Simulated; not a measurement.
**Sn: response to strain**

Sn is deformed so: zz strain of -3 %. What stress and forces result, by LAPW, PAW and all-electron datasets made for the crystal?

Program: an electronic-structure code. Level of theory: DFT PBE, scalar-relativistic. These are calculated values, not measurements.

**Experimental background.**

White tin ($\beta$-Sn): measured values

Q: Which phase is meant, and what are its cell and bond lengths?
A: The phase is metallic white tin, tetragonal $I4_1/amd$, which survives metastably at low temperature, where grey tin is stable. Rietveld refinement of the tin in a ball-milled Si-Ni-Sn-Al composite gives $a = 5.8303 \pm 0.0002$ Å and $c = 3.1822 \pm 0.0001$ Å [7, 8]. Scanning 3DXRD on a whisker from a tin coating on copper gives smaller averages, 5.812 and 3.170 Å, which the source warns may not be stress-free [9]; the composite agrees better with the usual 5.83 and 3.18 Å. EXAFS on bulk tin at room temperature finds four neighbours at 3.02 Å and two at 3.18 Å [10]. Thermal expansion up to room temperature lengthens the cell by some tenths of a per cent over a static one, more along $c$ than along $a$.

Q: At what temperature does it become superconducting?
A: Resistance falls sharply to zero at 3.8 K in a film grown by molecular beam epitaxy on an InAlSb buffer [1]. Magnetometry on a $^{119}$Sn foil gives $3.85 \pm 0.05$ K [2]. Both lie slightly above the usual bulk value of 3.7 K.

Q: What is the $^{119}$Sn isomer shift?
A: At room temperature, relative to BaSnO$_3$, it is $2.56 \pm 0.01$ mm/s for $\beta$-Sn in a decomposed Sr-Sn-O sample [3] and $2.56 \pm 0.02$ mm/s for bulk metal [5]. A 30 nm polycrystalline film on SiO$_2$/Si gives $2.64 \pm 0.01$ mm/s relative to SnO$_2$ [4]. The two oxides have nearly the same zero, so the choice of reference does not explain the difference. A value quoted from earlier work is 2.60 mm/s at 4.2 K [3].

Q: How does the Knight shift respond to pressure?
A: NMR on high-purity powder gives the perpendicular component for $^{119}$Sn minus the $^{63}$Cu shift of copper metal. At 4.2 K this difference falls from 0.439% at ambient pressure to 0.342% at 9.33 GPa; at room temperature it falls from 0.463% to 0.363% at 8.89 GPa [11]. The copper shift must be added to obtain that of tin itself.

Q: What is known of its vibrations and its reaction with lithium?
A: The film on InAlSb shows a Raman peak at 125 cm$^{-1}$, assigned to the optical phonon of $\beta$-Sn [1]. In lithium cells at room temperature, the plateau assigned to Li$_2$Sn$_5$ formation lies at 0.64 V against Li/Li$^+$ [6]. Being measured under current during lithiation, it lies below the equilibrium voltage.

Sources

[1] "Controlling structural phases of Sn through lattice engineering" (2024, arXiv:2407.17609)
[2] "The influence of phonon softening on the superconducting critical temperature of Sn nanostructures" (2020, doi:10.1038/s41598-020-62617-4)
[3] "Negative ionic states of tin in the oxide superconductor Sr$_{3-x}$SnO revealed by M\"{o}ssbauer spectroscopy" (2019, arXiv:1911.12934)
[4] "Structural and electronic properties of the pure and stable elemental 3D topological Dirac semimetal $\alpha$-Sn" (2019, arXiv:1912.01470)
[5] "Role of Structure and Composition on the Performances of P-Type Tin Oxide Thin-Film Transistors Processed at Low-Temperatures" (2019, doi:10.3390/nano9030320)
[6] "Structural and Electrochemical Properties of Type VIII Ba8Ga16−δSn30+δ Clathrate (δ ≈ 1) during Lithiation" (2021, doi:10.1021/acsami.1c07240)
[7] "Role of silicon and carbon on the structural and electrochemical properties of Si-Ni$_{3.4}$Sn$_4$-Al-C anodes for Li-ion batteries" (2020, arXiv:2006.12552)
[8] "Impact of Surface Chemistry of Silicon Nanoparticles on the Structural and Electrochemical Properties of Si/Ni3.4Sn4 Com-posite Anode for Li-Ion Batteries" (2021, arXiv:2101.01560)
[9] "Scanning 3DXRD Measurement of Grain Growth, Stress, and Formation of Cu6Sn5 around a Tin Whisker during Heat Treatment" (2019, doi:10.3390/ma12030446)
[10] "Metallic tin quantum sheets confined in graphene toward high-efficiency carbon dioxide electroreduction" (2016, doi:10.1038/ncomms12697)
[11] "Space efficient opposed-anvil high-pressure cell and its application to optical and NMR measurements up to 9 GPa" (2009, arXiv:0910.1767)

The runs below aren't set against these values.

## (1) The system as given

The structure is tetragonal, space group I4_1/amd (No. 141). The conventional cell has a = 5.832 Å, b = 5.832 Å, c = 3.181 Å, α = 90.00°, β = 90.00°, γ = 90.00°. Around Sn (site symmetry -4m2) lie 6 Sn at 3.02 to 3.18 Å.

As a file:

```cif
data_structure
_symmetry_space_group_name_H-M 'P 1'
_symmetry_Int_Tables_number 1
_cell_length_a 4.4198
_cell_length_b 4.4198
_cell_length_c 4.4198
_cell_angle_alpha 97.442
_cell_angle_beta 97.442
_cell_angle_gamma 137.813
_cell_volume 54.10
loop_
_atom_site_label
_atom_site_type_symbol
_atom_site_fract_x
_atom_site_fract_y
_atom_site_fract_z
_atom_site_occupancy
Sn1 Sn 0.00000 0.00000 0.00000 1
Sn2 Sn 0.75000 0.25000 0.50000 1
```

Atoms are numbered in the order of the input: Sn1, Sn2.

## (2) After the deformation

Space group I4_1/amd before, I4_1/amd after.

## (3) All-electron LAPW

input.yaml reads:

```yaml
crystal:
  lattice:
    - [-2.91585, 2.91585, 1.5429305]
    - [2.91585, -2.91585, 1.5429305]
    - [2.91585, 2.91585, -1.5429305]
  atoms:
    - { symbol: Sn, position: [0.0, 0.0, 0.0] }
    - { symbol: Sn, position: [0.75, 0.25, 0.5] }
kpoints:
  mp_grid: { grid: [15, 15, 15] }
  band_path:
    path:
      - [0.0, 0.0, 0.0]
      - [0.0, 0.0, 0.5]
      - [-0.5, 0.5, 0.5]
      - [0.0, 0.0, 0.0]
      - [0.3200006994, 0.3200006994, -0.3200006994]
      - [-0.3200006994, 0.6799993006, 0.3200006994]
      - [-0.5, 0.5, 0.5]
      - [0.0, 0.0, 0.5]
      - [0.25, 0.25, 0.25]
    npoints: 5
scf:
  occupations: { method: fermi_dirac, width: 0.05 }
hamiltonian:
  xc: pbe
  pseudopotentials: { kind: all_electron, lapw: { basis_error: 0.0005 } }
output:
  forces: true
  stress: true
  eigenvalues: true
```

Started as:

```sh
$ dft run input.yaml --threads 1 --pin off --max-ram 3072MiB --backend cpu --events-out ev --progress --plain --runs-dir out
```

Log (excerpt; [...] marks lines left out):

```text
LAPW: plane waves up to 7.770 Å⁻¹, error target 5.0e-4 eV per atom; small_component_spin mean_spin; Sn in spheres of 1.508 Å, 22 of its electrons in bands, Dirac shells []
[...]
Pseudopotentials: kind: all_electron
Pseudopotential: Sn, LAPW, valence charge 22, Koelling and Harmon's equation, gaussian nucleus
Functional definition: PBE
[...]
Crystal: 2 atoms, lattice volume = 52.473 Å³
Basis set: ecut = 230.02032140580297 eV, 427 PW (Γ), FFT grids on a1+a2, a2, a3, exchange–correlation at level 2
Bands: 27, of which v1, the nominal top of the filled ones, is band 22 counted from 1 (21 counted from 0)
Symmetry: 16 space group operations
Space group: I41/amd (ITA 141), of the structure as read, at distance tolerance 3.7e-5 Å
k-points: 288 of 3375
[...]
SCF iter   1: F=—  HF=-336178.750365 eV  |F-HF|=—  |Δ(HF+E_count)|=         —  Δρ=9.78e-3  dr2=3.31e-2  ethr=7.49e-5  ⟨swp⟩=3.0  Hψ=53485  notcnv=0
[...]
SCF iter   8: F=-336178.733507 eV  HF=-336178.733507 eV  |F-HF|=1.03e-8  |Δ(HF+E_count)|=   5.63e-8  Δρ=6.13e-6  dr2=1.29e-8  ethr=8.48e-10  ⟨swp⟩=2.0  Hψ=22690  notcnv=0
[...]
NSCF: frozen V_eff on 41 k-points
SCF converged after 8 iterations
Free energy (F): -336178.733507 eV
[...]
E sigma→0 (E₀):  -336178.730505 eV
Entropy (-TS):   -0.006004 eV (-3.002 meV/atom)
Fermi energy:    14.325829 eV
[...]
--- Forces (eV/Å), atoms counted from 1 ---
  atom   1  Sn     0.00000000     0.00000000     0.00000000
  atom   2  Sn    -0.00000000    -0.00000000     0.00000000
[...]
--- Stress (GPa, compression-positive) ---
        4.201266      -0.000000       0.000000
       -0.000000       4.201266       0.000000
        0.000000       0.000000       5.429947
  P = ⅓ Tr σ = 4.6108 GPa (46.108 kbar)
--- Band table (eV; the first three rows and the last of 288) ---
  k-point 0: bands = ["-115.1126", "-115.1117", "-70.9034", "-70.9032", "-70.8961", "-70.8961", "-70.8883", "-70.8883", "-7.3963", "-7.3414", "-7.2852", "-7.2653", "-7.0785", "-7.0785", "-7.0693", "-7.0693", "-6.9917", "-6.8761", "2.9130", "10.4719", "12.1242", "12.1242", "17.1248", [...]
[...]
```

Wall time 84 s (1 thread of Arm Neoverse V1, shared host); peak memory 0.86 GiB.

This run gives: pressure 4.61 GPa; no gap.

## (4) PAW with frozen cores

input.yaml reads:

```yaml
crystal:
  lattice:
    - [-2.91585, 2.91585, 1.5429305]
    - [2.91585, -2.91585, 1.5429305]
    - [2.91585, 2.91585, -1.5429305]
  atoms:
    - { symbol: Sn, position: [0.0, 0.0, 0.0] }
    - { symbol: Sn, position: [0.75, 0.25, 0.5] }
kpoints:
  mp_grid: { grid: [15, 15, 15] }
scf:
  occupations: { method: fermi_dirac, width: 0.05 }
hamiltonian:
  xc: pbe
  pseudopotentials: { kind: paw }
output:
  forces: true
  stress: true
  eigenvalues: true
  efg: { contact_densities: true }
  write_density: true
  write_potential: true
  elf: true
  volumetric_format: npy
```

Started as:

```sh
$ dft run input.yaml --threads 1 --pin off --max-ram 3072MiB --backend cpu --events-out ev --progress --plain --runs-dir out
```

Log (excerpt; [...] marks lines left out):

```text
Sn: output.efg is read without spin–orbit coupling, which moves field gradients at and beside such atoms by some per cent and up to a factor of two; PAW files take it under magnetization.noncollinear and magnetization.spin_orbit
[...]
Pseudopotentials: kind: paw
Pseudopotential: Sn, paw, valence charge 14, recommended cutoff 420 eV (normal)
[... 1 set-up line as earlier in the session ...]
[...]
Crystal: 2 atoms, lattice volume = 52.473 Å³
Basis set: ecut = 420 eV, 1037 PW (Γ), exchange–correlation on 60×60×60 points (8 copies of the dense FFT grid, shifted against one another)
Bands: 18, of which v1, the nominal top of the filled ones, is band 14 counted from 1 (13 counted from 0)
[... 2 set-up lines as earlier in the session ...]
k-points: 288 of 3375
[...]
  atom   1  Sn    -0.00000000    -0.00000000     0.00000000
  atom   2  Sn     0.00000000    -0.00000000     0.00000000
[...]
--- Stress (GPa, compression-positive) ---
        4.200528       0.000000       0.000000
        0.000000       4.200528       0.000000
       -0.000000      -0.000000       5.426206
  P = ⅓ Tr σ = 4.6091 GPa (46.091 kbar)
--- PAW observables at the nuclei: V_zz in 10²¹ V/m², potentials from the cell's mean, atoms counted from 1 ---
  atom   1  Sn V_zz =    +3.221464   η = 0.0000   by run symmetry: allowed
            electrostatic potential = -8175.178763 V   contact ρ = 1236405.415678 e/Å³
  atom   2  Sn V_zz =    +3.221464   η = 0.0000   by run symmetry: allowed
            electrostatic potential = -8175.178763 V   contact ρ = 1236405.415678 e/Å³
--- Band table (eV; the first three rows and the last of 288) ---
  k-point 0: bands = ["-10.4388", "-10.3859", "-10.3298", "-10.3077", "-10.1223", "-10.1223", "-10.1131", "-10.1131", "-10.0339", "-9.9184", "-0.1339", "7.4248", "9.0774", "9.0774", "14.0787", "17.4000", "17.4000", "18.8019"]
[...]
```

It took 20 s on 1 thread of Arm Neoverse V1, shared host; peak memory 0.49 GiB.

In short: pressure 4.61 GPa; no gap; Vzz Sn1 3.22 (η = 0.00) (10²¹ V/m²).

The fields are shown in the conventional cell of this run's space group, carried over from its grid by interpolation.

Density in a lattice plane of the grid's cell (edges 5.83 and 3.09 Å, at 0.000 of the third edge), which holds Sn.

Values in e/Å³, 6 rows by 12 columns:
```
 5.18  2.11  0.40  0.26  0.53  4.37 11.93  4.37  0.53  0.26  0.40  2.10
 0.51  0.35  0.19  0.19  0.50  4.37 11.93  4.37  0.50  0.19  0.19  0.35
 0.22  0.18  0.12  0.11  0.23  0.74  1.43  0.74  0.23  0.11  0.12  0.18
 0.51  0.34  0.16  0.10  0.12  0.21  0.27  0.21  0.12  0.10  0.16  0.34
 5.18  2.10  0.36  0.15  0.14  0.22  0.27  0.22  0.14  0.15  0.36  2.11
16.61  5.87  0.59  0.23  0.28  0.75  1.43  0.75  0.28  0.23  0.59  5.87
```
Columns run along the first of these edges and rows up along the second, over one cell in 12 and 6 even steps from the bottom left corner. Atoms in the plane (fractional): Sn at (0.00, 0.00), Sn at (0.50, 0.75).

ELF in the same plane.

Ten even steps from ' ' (0.00) to '@' (0.52):
```
    ::++**%%@@%%**++--......--++**%%@@%%**++::  
::--++****@@@@##**==..      ..==**##@@@@****++--
********%%%%%%##**==..      ..==**##%%%%%%******
##########**##****++==......==++****##**########
%%%%##**++====++******++++++******++====++**##%%
######**++----==++**************++==----++**####
**********==----==**##%%%%%%##**==----==********
::--++******++++**####%%%%%%####**++++******++--
    ::++**##########**********##########**++::  
    ..==**##@@@@##****++++++****##@@@@##**==..  
```
Columns run along the first of these edges and rows up along the second, over one cell in 24 and 10 even steps from the bottom left corner. Atoms in the plane (fractional): Sn at (0.00, 0.00), Sn at (0.50, 0.75).

Both are smooth fields of the valence electrons: close to the nuclei they are not physical.

Maxima of ELF outside the ion cores: 0.53 on the Sn–Sn line, 1.5 Å from Sn.

## (5) Datasets made for this crystal

input.yaml: that of step 4 with these lines changed.

```diff
@@ -14,3 +14,3 @@
   xc: pbe
-  pseudopotentials: { kind: paw }
+  pseudopotentials: { kind: all_electron, datasets: crystal }
 output:
@@ -20,5 +20 @@
   efg: { contact_densities: true }
-  write_density: true
-  write_potential: true
-  elf: true
-  volumetric_format: npy
```

Started as:

```sh
$ dft run input.yaml --threads 1 --pin off --max-ram 3072MiB --backend cpu --events-out ev --progress --plain --runs-dir out
```

Log (excerpt; [...] marks lines left out):

```text
[...]
band count auto-derived: 20 (N_el = 28.0; filled up to band 14; 18 by the electrons, moments and atoms)
Sn: output.efg is read without spin–orbit coupling, which moves field gradients at and beside such atoms by some per cent and up to a factor of two; PAW files take it under magnetization.noncollinear and magnetization.spin_orbit
[...]
[... 1 set-up line as earlier in the session ...]
Pseudopotential: Sn, paw, valence charge 14, recommended cutoff 260 eV (normal), Koelling and Harmon's equation, gaussian nucleus
[... 1 set-up line as earlier in the session ...]
[...]
Crystal: 2 atoms, lattice volume = 52.473 Å³
Basis set: ecut = 260 eV, 501 PW (Γ), exchange–correlation on 48×48×48 points (8 copies of the dense FFT grid, shifted against one another)
Bands: 20, of which v1, the nominal top of the filled ones, is band 14 counted from 1 (13 counted from 0)
[... 1 set-up line as earlier in the session ...]
[...]
  atom   1  Sn     0.00000000     0.00000000     0.00000000
  atom   2  Sn     0.00000000     0.00000000     0.00000000
[...]
--- Stress (GPa, compression-positive) ---
        4.201057      -0.000000       0.000000
       -0.000000       4.201057      -0.000000
        0.000000       0.000000       5.429826
  P = ⅓ Tr σ = 4.6106 GPa (46.106 kbar)
--- PAW observables at the nuclei: V_zz in 10²¹ V/m², potentials from the cell's mean, atoms counted from 1 ---
  atom   1  Sn V_zz =    +3.219787   η = 0.0000   by run symmetry: allowed
            electrostatic potential = -8175.121700 V   contact ρ = 1236317.500622 e/Å³
  atom   2  Sn V_zz =    +3.219787   η = 0.0000   by run symmetry: allowed
            electrostatic potential = -8175.121700 V   contact ρ = 1236317.500622 e/Å³
--- Band table (eV; the first three rows and the last of 288) ---
  k-point 0: bands = ["-7.3964", "-7.3411", "-7.2849", "-7.2653", "-7.0782", "-7.0782", "-7.0691", "-7.0691", "-6.9918", "-6.8763", "2.9131", "10.4720", "12.1242", "12.1242", "17.1249", "20.4449", "20.4449", "21.8479"]
[...]
```

It took 40 s on 1 thread of Arm Neoverse V1, shared host; peak memory 0.8 GiB.

Result: pressure 4.61 GPa; no gap; Vzz Sn1 3.22 (η = 0.00) (10²¹ V/m²).

## (6) Side by side

Stress (GPa, compression positive):

```tsv
method	xx	yy	zz	yz	xz	xy
LAPW	4.20	4.20	5.43	0.00	0.00	0.00
PAW	4.20	4.20	5.43	0.00	0.00	0.00
crystal datasets	4.20	4.20	5.43	0.00	0.00	0.00
```

| method | pressure (GPa) | Vzz Sn1 (10²¹ V/m²) | SCF cycles, all passes |
| --- | --- | --- | --- |
| LAPW | 4.61 | – | 8 |
| PAW | 4.61 | 3.22 | 6 |
| crystal datasets | 4.61 | 3.22 | 7 |

## (7) What came out

| quantity | value |
| --- | --- |
| pressure | LAPW 4.61, PAW 4.61, crystal datasets 4.61 GPa |
| largest shear or deviatoric stress (LAPW) | 0.82 GPa |

In words: The largest part of the stress beyond the pressure is 0.82 GPa in size, in the zz component; the atoms are carried along and not relaxed. No run of the undeformed cell stands beside it, so the pressure holds what the given cell had before the change. PAW: stress within 0.01 GPa of LAPW. Crystal datasets: stress within 0.01 GPa of LAPW.
